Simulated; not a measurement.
**TePb2S: the effect of functional**

The system is TePb2S.

```xyz
4
Lattice="2.2220 1.2829 7.2599 -2.2220 1.2829 7.2599 0.0000 -2.5657 7.2599" Properties=species:S:1:pos:R:3 pbc="T T T"
Pb    0.0000    0.0000    5.6254
Pb    0.0000    0.0000   16.1542
Te    0.0000    0.0000   10.8898
S     0.0000    0.0000    0.0000
```

The cell comes from a database or a generator and needn't be the stable form of this composition.

Alike in all runs:

```yaml
Program: an electronic-structure code
Task: band structure
Potentials_or_basis: all-electron LAPW, scalar-relativistic
Basis_error_allowed: 0.002 eV/atom
k_mesh: 7 × 7 × 7
Occupations: fermi-dirac, width 0.05 eV
Spin: no spin polarisation
```

```tsv
functional	cutoff	gap on the mesh (eV)	pressure (GPa)	largest force (eV/Å)
LDA	162 eV (chosen from the basis error)	?	?	?
PBEsol	161 eV (chosen from the basis error)	0.67	-2.6	0.04
r2SCAN	161 eV (chosen from the basis error)	1.04	-0.8	0.02
```

**Question.** What does the run with functional LDA give?

**Answer.** gap on the mesh 0.64 eV; pressure -4.0 GPa; largest force 0.03 eV/Å.

Caveats: spin-orbit coupling is left out, which as a rule narrows the gap of such compounds by several tenths of an eV.

Runs at the PBE level aren't shown here.

Wall-clock times with 4 atoms in the input: LDA band structure, 44 s; PBEsol band structure, 47 s; r2SCAN band structure, 56 s. They ran on 2 threads of Intel Xeon at 2.5 GHz (Skylake/Cascade Lake). This isn't a like-for-like benchmark. The hosts were shared, so the times are rough. The program was a development build.
